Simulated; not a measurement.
**GeH₃S (doublet): correlated methods under varied settings at distance Ge1–S2 = 1.739 Å**

What do other methods and options give for GeH₃S (doublet) at this geometry, and how long do they take?

Computed with an electronic-structure code, Gaussian basis. Level: the settings change from run to run.

17 further runs of the same task are left out: 2 for a mislabelled method, 11 that didn't finish, 4 set aside as unsound or not needed.

### 1 The system

The geometry derives from a PBE0/def2-TZVP stationary point (not a proven minimum). One bond is set to the value named and the two fragments are kept rigid. No spin-orbit coupling is included. The filled d shell of Ge may be among the frozen orbitals whatever the setting's name suggests; the logs give the count.

5 atoms, charge 0, spin multiplicity 2.

Atoms are counted from 1 here; the program's logs count them from 0.

Bond lengths: Ge1–S2 1.739 Å, Ge1–H3 1.550 Å, Ge1–H4 1.545 Å, S2–H5 1.343 Å. Angles: S2–Ge1–H3 109.5°, S2–Ge1–H4 104.7°, H3–Ge1–H4 110.8°, Ge1–S2–H5 94.4°.

### 2 NEVPT4(SD)(9,5)/STO-3G

The input, in.yaml:

```yaml
crystal:
  periodic: [false, false, false]
  atoms:
    - {symbol: Ge, position_ang: [0.031498, 0.011664, 0.525518]}
    - {symbol: S, position_ang: [-0.033187, -0.060851, -1.210765]}
    - {symbol: H, position_ang: [-0.849263, 1.184561, 1.026862]}
    - {symbol: H, position_ang: [-0.541913, -1.344402, 0.995427]}
    - {symbol: H, position_ang: [0.176937, 1.255041, -1.377874]}
basis:
  gaussian: {orbitals: STO-3G}
magnetization: {spin_polarized: false, initial_magnetization: 1}
hamiltonian: {pseudopotentials: {relativity: none}}
correlation: {method: fic_nevpt4_sd, electrons: outside_noble_gas, active_space: {window: {electrons: 9, orbitals: 5}, states: [{multiplicity: 2, weights: [1, 1]}]}}
scf: {lower_state_search: light}
```

Started as:

```sh
$ dft run in.yaml --threads 1 --pin off --events-out ev --progress --plain --max-ram 2393MiB
```

What it wrote:

```text
Functional definition: HF
  name "HF"
  cite "Fock, Z. Phys. 61, 126 (1930) doi:10.1007/BF01340294"
  parent pbe
  exchange = exact_x
  correlation = 0
453 factors; integrals over basis functions are off by at most 3.5e-8 eV
mean field evaluation 1: about -66572.8120 eV, gradient 9.9e0 eV
mean field evaluation 2: about -66572.8321 eV, gradient 1.0e1 eV
mean field evaluation 4: about -66573.4779 eV, gradient 4.8e-1 eV
mean field evaluation 8: about -66573.4797 eV, gradient 1.3e-6 eV
mean field -66573.47967390 eV, -2446.5302528907 hartree, gradient 5.6e-6 eV, S^2 0.750000; 0 other end points of the search recorded, 0 dependent functions left out
reference -66573.47967390 eV, -2446.5302528907 hartree; 26, 25 occupied and 4, 5 virtual orbitals, 453 factors
state -66573.30444685 eV, -2446.5238134151 hartree
state -66566.92552463 eV, -2446.2893923473 hartree
state -66573.30444685 eV, -2446.5238134151 hartree; corrected -66575.30615204 eV, -2446.5973747242 hartree
state -66566.92552463 eV, -2446.2893923473 hartree; corrected -66569.17788137 eV, -2446.3721649310 hartree
WARN: 3 active orbitals are nearly empty or full. The corrections depend on them more than the energy does, and are more stable in an active space without them
Total energy: -66572.24201671 eV, -2446.4847698276 hartree
```

It took 0.93 s on 1 thread of Arm Neoverse V1, shared host.

From the report: 5 determinants; active occupations (of the averaged states) 2.00, 2.00, 2.00, 1.50, 1.50. The report marks this result as in doubt.

### 3 MP2 on UHF/cc-pVDZ

The input, in.yaml:

```yaml
crystal:
  periodic: [false, false, false]
  atoms:
    - {symbol: Ge, position_ang: [0.031498, 0.011664, 0.525518]}
    - {symbol: S, position_ang: [-0.033187, -0.060851, -1.210765]}
    - {symbol: H, position_ang: [-0.849263, 1.184561, 1.026862]}
    - {symbol: H, position_ang: [-0.541913, -1.344402, 0.995427]}
    - {symbol: H, position_ang: [0.176937, 1.255041, -1.377874]}
basis:
  gaussian: {orbitals: cc-pVDZ}
magnetization: {spin_polarized: true, initial_magnetization: 1}
correlation: {method: mp2, electrons: outside_noble_gas}
```

Launched as before.

What it wrote:

```text
Functional definition: HF
  name "HF"
  cite "Fock, Z. Phys. 61, 126 (1930) doi:10.1007/BF01340294"
  parent pbe
  exchange = exact_x
  correlation = 0
652 factors; integrals over basis functions are off by at most 1.4e-3 eV
mean field evaluation 1: about -67332.4518 eV, gradient 9.1e0 eV
mean field evaluation 2: about -67332.4589 eV, gradient 9.1e0 eV
mean field evaluation 4: about -67333.3463 eV, gradient 1.1e0 eV
mean field evaluation 8: about -67333.3680 eV, gradient 8.4e-4 eV
mean field -67333.36795414 eV, -2474.4556321185 hartree, gradient 2.1e-6 eV, S^2 0.756799; 0 other end points of the search recorded, 0 dependent functions left out
19 core orbitals not correlated: weight in the atoms' cores, before any rotation towards them, 0.992 or more for the frozen orbitals, at most 0.006 for the correlated occupied ones
reference -67333.36795414 eV, -2474.4556321185 hartree; 7, 6 occupied and 34, 35 virtual orbitals, 652 factors
second order -5.95621822 eV of doubles, -0.00000000 eV of singles
Total energy: -67339.32417236 eV, -2474.6745191009 hartree
```

It took 1.2 s on 1 thread of Arm Neoverse V1, shared host.

From the report: ⟨S²⟩ of the determinant 0.757 (pure doublet: 0.75).

### 4 HF/def2-SVP

in.yaml, as its differences from that of step 3:

```diff
@@ -9,4 +9,5 @@
 basis:
-  gaussian: {orbitals: cc-pVDZ}
+  gaussian: {orbitals: def2-SVP}
 magnetization: {spin_polarized: true, initial_magnetization: 1}
-correlation: {method: mp2, electrons: outside_noble_gas}
+hamiltonian: {xc: hf}
+output: {forces: true, orbitals: {seedname: orbitals}}
```

Launched as before.

What it wrote, shortened:

```text
Functional definition: HF
  name "HF"
  cite "Fock, Z. Phys. 61, 126 (1930) doi:10.1007/BF01340294"
  parent pbe
[...]
627 factors; integrals over basis functions are off by at most 1.3e-3 eV
[...]
mean field -67323.64049405 eV, -2474.0981545540 hartree, gradient 6.5e-5 eV, S^2 0.756617; 0 other end points of the search recorded, 0 dependent functions left out
[...]
reference -67323.64049405 eV, -2474.0981545540 hartree; 26, 25 occupied and 39, 40 virtual orbitals, 627 factors
Total energy: -67323.64049405 eV, -2474.0981545540 hartree
Atom 0 at     0.031498     0.011664     0.525518 Å, force     0.295286     0.553020    21.649661 eV/Å
Atom 1 at    -0.033187    -0.060851    -1.210765 Å, force    -0.457695    -0.293993   -21.916911 eV/Å
Atom 2 at    -0.849263     1.184561     1.026862 Å, force     0.028934    -0.040080     0.425731 eV/Å
Atom 3 at    -0.541913    -1.344402     0.995427 Å, force     0.092386     0.041095     0.341210 eV/Å
Atom 4 at     0.176937     1.255041    -1.377874 Å, force     0.041088    -0.260042    -0.499691 eV/Å
Dipole moment:     0.064844     0.198911    -0.188747 e Å
```

Wall time 1.1 s (1 thread of Arm Neoverse V1, shared host).

From the report: ⟨S²⟩ of the determinant 0.757 (pure doublet: 0.75).

### 5 CCSD(T) on ROHF/cc-pVDZ

in.yaml, as its differences from that of step 4:

```diff
@@ -9,5 +9,5 @@
 basis:
-  gaussian: {orbitals: def2-SVP}
-magnetization: {spin_polarized: true, initial_magnetization: 1}
-hamiltonian: {xc: hf}
-output: {forces: true, orbitals: {seedname: orbitals}}
+  gaussian: {orbitals: cc-pVDZ}
+magnetization: {spin_polarized: false, initial_magnetization: 1}
+correlation: {method: ccsd_t, electrons: outside_noble_gas}
+accuracy: high
```

The command is unchanged.

What it wrote, shortened:

```text
Functional definition: HF
  name "HF"
  cite "Fock, Z. Phys. 61, 126 (1930) doi:10.1007/BF01340294"
  parent pbe
[...]
1352 factors; integrals over basis functions are off by at most 4.4e-9 eV
[...]
mean field -67333.30831914 eV, -2474.4534405728 hartree, gradient 4.4e-8 eV, S^2 0.750000; 0 other end points of the search recorded, 0 dependent functions left out
19 core orbitals not correlated: weight in the atoms' cores, before any rotation towards them, 0.992 or more for the frozen orbitals, at most 0.006 for the correlated occupied ones
reference -67333.30831914 eV, -2474.4534405728 hartree; 7, 6 occupied and 34, 35 virtual orbitals, 1352 factors
second order -5.97980760 eV of doubles, -0.03456055 eV of singles
cycle   1  -6.67229961 eV  change   -6.6e-1 eV  update   6.2e-2
[...]
cycle  22  -6.92655835 eV  change   -1.1e-9 eV  update   1.6e-9
perturbative correction -0.17394309 eV, -0.0063922905 hartree
Total energy: -67340.40882058 eV, -2474.7143791878 hartree
```

Run time: 6.5 s. Hardware: 1 thread of Arm Neoverse V1, shared host.

From the report: correlation -7.1005 eV; T1 0.016; largest double amplitude 0.03.

### 6 MP2 on ROHF/cc-pVDZ

in.yaml, as its differences from that of step 5:

```diff
@@ -11,3 +11,4 @@
 magnetization: {spin_polarized: false, initial_magnetization: 1}
-correlation: {method: ccsd_t, electrons: outside_noble_gas}
-accuracy: high
+hamiltonian: {pseudopotentials: {relativity: scalar}}
+correlation: {method: mp2, electrons: outside_noble_gas}
+output: {forces: true}
```

The command is unchanged.

What it wrote, shortened:

```text
Functional definition: HF
  name "HF"
  cite "Fock, Z. Phys. 61, 126 (1930) doi:10.1007/BF01340294"
  parent pbe
[...]
652 factors; integrals over basis functions are off by at most 1.4e-3 eV
[...]
mean field -67825.26798677 eV, -2492.5326248959 hartree, gradient 3.6e-6 eV, S^2 0.750000; 0 other end points of the search recorded, 0 dependent functions left out
[...]
19 core orbitals not correlated: weight in the atoms' cores, before any rotation towards them, 0.992 or more for the frozen orbitals, at most 0.006 for the correlated occupied ones
reference -67825.26798677 eV, -2492.5326248959 hartree; 7, 6 occupied and 34, 35 virtual orbitals, 652 factors
second order -5.99046392 eV of doubles, -0.03540039 eV of singles
[...]
Total energy: -67831.29385108 eV, -2492.7540713247 hartree
Relativity: scalar
Atom 0 at     0.031498     0.011664     0.525518 Å, force     0.388878     0.624558    21.215844 eV/Å
Atom 1 at    -0.033187    -0.060851    -1.210765 Å, force    -0.532145    -0.732606   -21.445114 eV/Å
Atom 2 at    -0.849263     1.184561     1.026862 Å, force     0.003234    -0.027864     0.412254 eV/Å
Atom 3 at    -0.541913    -1.344402     0.995427 Å, force     0.056298     0.029966     0.284923 eV/Å
Atom 4 at     0.176937     1.255041    -1.377874 Å, force     0.083735     0.105946    -0.467907 eV/Å
Dipole moment:     0.048761     0.190186    -0.206685 e Å
```

Run time: 3 s. Hardware: 1 thread of Arm Neoverse V1, shared host.

### 7 MP2 on UHF/def2-SVP

in.yaml, as its differences from that of step 6:

```diff
@@ -9,6 +9,5 @@
 basis:
-  gaussian: {orbitals: cc-pVDZ}
-magnetization: {spin_polarized: false, initial_magnetization: 1}
-hamiltonian: {pseudopotentials: {relativity: scalar}}
-correlation: {method: mp2, electrons: outside_noble_gas}
-output: {forces: true}
+  gaussian: {orbitals: def2-SVP}
+magnetization: {spin_polarized: true, initial_magnetization: 1}
+hamiltonian: {pseudopotentials: {relativity: none}}
+correlation: {method: mp2, electrons: valence}
```

Launched as before.

What it wrote:

```text
Functional definition: HF
  name "HF"
  cite "Fock, Z. Phys. 61, 126 (1930) doi:10.1007/BF01340294"
  parent pbe
  exchange = exact_x
  correlation = 0
627 factors; integrals over basis functions are off by at most 1.3e-3 eV
mean field evaluation 1: about -67322.7119 eV, gradient 9.4e0 eV
mean field evaluation 2: about -67322.7170 eV, gradient 9.4e0 eV
mean field evaluation 4: about -67323.6137 eV, gradient 1.6e0 eV
mean field evaluation 8: about -67323.6405 eV, gradient 3.2e-2 eV
mean field -67323.64049405 eV, -2474.0981545540 hartree, gradient 2.3e-6 eV, S^2 0.756617; 0 other end points of the search recorded, 0 dependent functions left out
14 core orbitals not correlated: weight in the atoms' cores, before any rotation towards them, 1.000 or more for the frozen orbitals, at most 0.000 for the correlated occupied ones
reference -67323.64049405 eV, -2474.0981545540 hartree; 12, 11 occupied and 39, 40 virtual orbitals, 627 factors
second order -9.76915109 eV of doubles, -0.00000000 eV of singles
Total energy: -67333.40964515 eV, -2474.4571642349 hartree
```

Run time: 0.99 s. Hardware: 1 thread of Arm Neoverse V1, shared host.

From the report: ⟨S²⟩ of the determinant 0.757 (pure doublet: 0.75).

### 8 BCCD/STO-3G

in.yaml, as its differences from that of step 7:

```diff
@@ -9,5 +9,6 @@
 basis:
-  gaussian: {orbitals: def2-SVP}
-magnetization: {spin_polarized: true, initial_magnetization: 1}
-hamiltonian: {pseudopotentials: {relativity: none}}
-correlation: {method: mp2, electrons: valence}
+  gaussian: {orbitals: STO-3G}
+magnetization: {spin_polarized: false, initial_magnetization: 1}
+hamiltonian: {xc: {name: PBE0}}
+correlation: {method: bccd, electrons: valence}
+accuracy: high
```

The command is unchanged.

What it wrote, shortened:

```text
Functional definition: PBE0
  name "PBE0"
  cite "Adamo & Barone, J. Chem. Phys. 110, 6158 (1999) doi:10.1063/1.478522"
  cite "Perdew, Burke & Ernzerhof, Phys. Rev. Lett. 77, 3865 (1996) doi:10.1103/PhysRevLett.77.3865"
  parent pbe
[...]
471 factors; integrals over basis functions are off by at most 1.1e-8 eV
[...]
mean field -66617.72810323 eV, -2448.1563526757 hartree, gradient 6.5e-8 eV, S^2 0.750000; 0 other end points of the search recorded, 0 dependent functions left out
14 core orbitals not correlated: weight in the atoms' cores, before any rotation towards them, 0.999 or more for the frozen orbitals, at most 0.000 for the correlated occupied ones
reference -66572.68507286 eV, -2446.5010518410 hartree; 12, 11 occupied and 4, 5 virtual orbitals, 471 factors
second order -1.74614387 eV of doubles, -0.54596198 eV of singles
cycle   1  -2.60831403 eV  change   -3.4e-1 eV  update   6.0e-2
[...]
cycle  22  -2.81172249 eV  change  -8.8e-10 eV  update   1.0e-9
Total energy: -66575.49679535 eV, -2446.6043807368 hartree
```

It took 3.6 s on 1 thread of Arm Neoverse V1, shared host.

From the report: correlation -2.8117 eV; largest double amplitude 0.04.

### 9 MP2 on UHF/cc-pVDZ

in.yaml, as its differences from that of step 8:

```diff
@@ -9,6 +9,5 @@
 basis:
-  gaussian: {orbitals: STO-3G}
-magnetization: {spin_polarized: false, initial_magnetization: 1}
-hamiltonian: {xc: {name: PBE0}}
-correlation: {method: bccd, electrons: valence}
-accuracy: high
+  gaussian: {orbitals: cc-pVDZ}
+magnetization: {spin_polarized: true, initial_magnetization: 1}
+correlation: {method: mp2, electrons: outside_noble_gas}
+output: {forces: true}
```

Same command.

What it wrote, shortened:

```text
Functional definition: HF
  name "HF"
  cite "Fock, Z. Phys. 61, 126 (1930) doi:10.1007/BF01340294"
  parent pbe
[...]
652 factors; integrals over basis functions are off by at most 1.4e-3 eV
[...]
mean field -67333.36795414 eV, -2474.4556321185 hartree, gradient 2.1e-6 eV, S^2 0.756799; 0 other end points of the search recorded, 0 dependent functions left out
19 core orbitals not correlated: weight in the atoms' cores, before any rotation towards them, 0.992 or more for the frozen orbitals, at most 0.006 for the correlated occupied ones
reference -67333.36795414 eV, -2474.4556321185 hartree; 7, 6 occupied and 34, 35 virtual orbitals, 652 factors
second order -5.95621822 eV of doubles, -0.00000000 eV of singles
[...]
Total energy: -67339.32417236 eV, -2474.6745191009 hartree
Atom 0 at     0.031498     0.011664     0.525518 Å, force     0.481129     0.648114    21.669471 eV/Å
Atom 1 at    -0.033187    -0.060851    -1.210765 Å, force    -0.547776    -0.749155   -21.953134 eV/Å
Atom 2 at    -0.849263     1.184561     1.026862 Å, force    -0.045413     0.039700     0.444050 eV/Å
Atom 3 at    -0.541913    -1.344402     0.995427 Å, force     0.024750    -0.054314     0.322511 eV/Å
Atom 4 at     0.176937     1.255041    -1.377874 Å, force     0.087310     0.115654    -0.482897 eV/Å
Dipole moment:     0.053098     0.192281    -0.204180 e Å
```

Wall time 2.6 s (1 thread of Arm Neoverse V1, shared host).

From the report: ⟨S²⟩ of the determinant 0.757 (pure doublet: 0.75).

### 10 CCSD(T) on ROHF/cc-pVDZ

in.yaml, as its differences from that of step 9:

```diff
@@ -10,4 +10,4 @@
   gaussian: {orbitals: cc-pVDZ}
-magnetization: {spin_polarized: true, initial_magnetization: 1}
-correlation: {method: mp2, electrons: outside_noble_gas}
-output: {forces: true}
+magnetization: {spin_polarized: false, initial_magnetization: 1}
+correlation: {method: ccsd_t, electrons: outside_noble_gas, diis_vectors: 4}
+accuracy: high
```

Same command.

What it wrote, shortened:

```text
Functional definition: HF
  name "HF"
  cite "Fock, Z. Phys. 61, 126 (1930) doi:10.1007/BF01340294"
  parent pbe
[...]
1352 factors; integrals over basis functions are off by at most 4.4e-9 eV
[...]
mean field -67333.30831914 eV, -2474.4534405728 hartree, gradient 4.4e-8 eV, S^2 0.750000; 0 other end points of the search recorded, 0 dependent functions left out
19 core orbitals not correlated: weight in the atoms' cores, before any rotation towards them, 0.992 or more for the frozen orbitals, at most 0.006 for the correlated occupied ones
reference -67333.30831914 eV, -2474.4534405728 hartree; 7, 6 occupied and 34, 35 virtual orbitals, 1352 factors
second order -5.97980760 eV of doubles, -0.03456055 eV of singles
cycle   1  -6.67229961 eV  change   -6.6e-1 eV  update   6.2e-2
[...]
cycle  24  -6.92655835 eV  change  -6.5e-10 eV  update   1.3e-9
perturbative correction -0.17394309 eV, -0.0063922905 hartree
Total energy: -67340.40882058 eV, -2474.7143791878 hartree
```

Run time: 7 s. Hardware: 1 thread of Arm Neoverse V1, shared host.

From the report: correlation -7.1005 eV; T1 0.016; largest double amplitude 0.03.

### 11 The runs in one table

Where basis and cores are those of an earlier UCCSDT(Q)/cc-pVDZ run (-67340.4445 eV), and the state is the same kind, the miss against it is given. † marks a result that the program doubts.

```tsv
level	correlated	functions	energy (eV)	from UCCSDT(Q) (meV)	time
NEVPT4(SD)(9,5)/STO-3G (mean of several states) †	outside noble gas	30	-66572.2420		0.93 s
MP2 on UHF/cc-pVDZ	outside noble gas	60	-67339.3242	1120.3	1.2 s
HF/def2-SVP		65	-67323.6405		1.1 s
CCSD(T) on ROHF/cc-pVDZ	outside noble gas	60	-67340.4088	35.7	6.5 s
MP2 on ROHF/cc-pVDZ (relativity set)	outside noble gas	60	-67831.2939		3 s
MP2 on UHF/def2-SVP	valence	65	-67333.4096		0.99 s
BCCD/STO-3G (on PBE0 orbitals)	valence	30	-66575.4968		3.6 s
MP2 on UHF/cc-pVDZ	outside noble gas	60	-67339.3242	1120.3	2.6 s
CCSD(T) on ROHF/cc-pVDZ	outside noble gas	60	-67340.4088	35.7	7 s
```

### 12 Summary of results

```
quantity                                                      value
    runs                                                          9
quickest  NEVPT4(SD)(9,5)/STO-3G (mean of several states) †, 0.93 s
 slowest                               CCSD(T) on ROHF/cc-pVDZ, 7 s
```

Total energies in different bases, with other cores or another treatment of relativity can't be set against each other. CCSD(T) on ROHF/cc-pVDZ took 8 times as long as NEVPT4(SD)(9,5)/STO-3G (mean of several states) †; the jobs differ in more than the method. Among the correlated runs with a miss given, it spans +36 to +1120 meV.
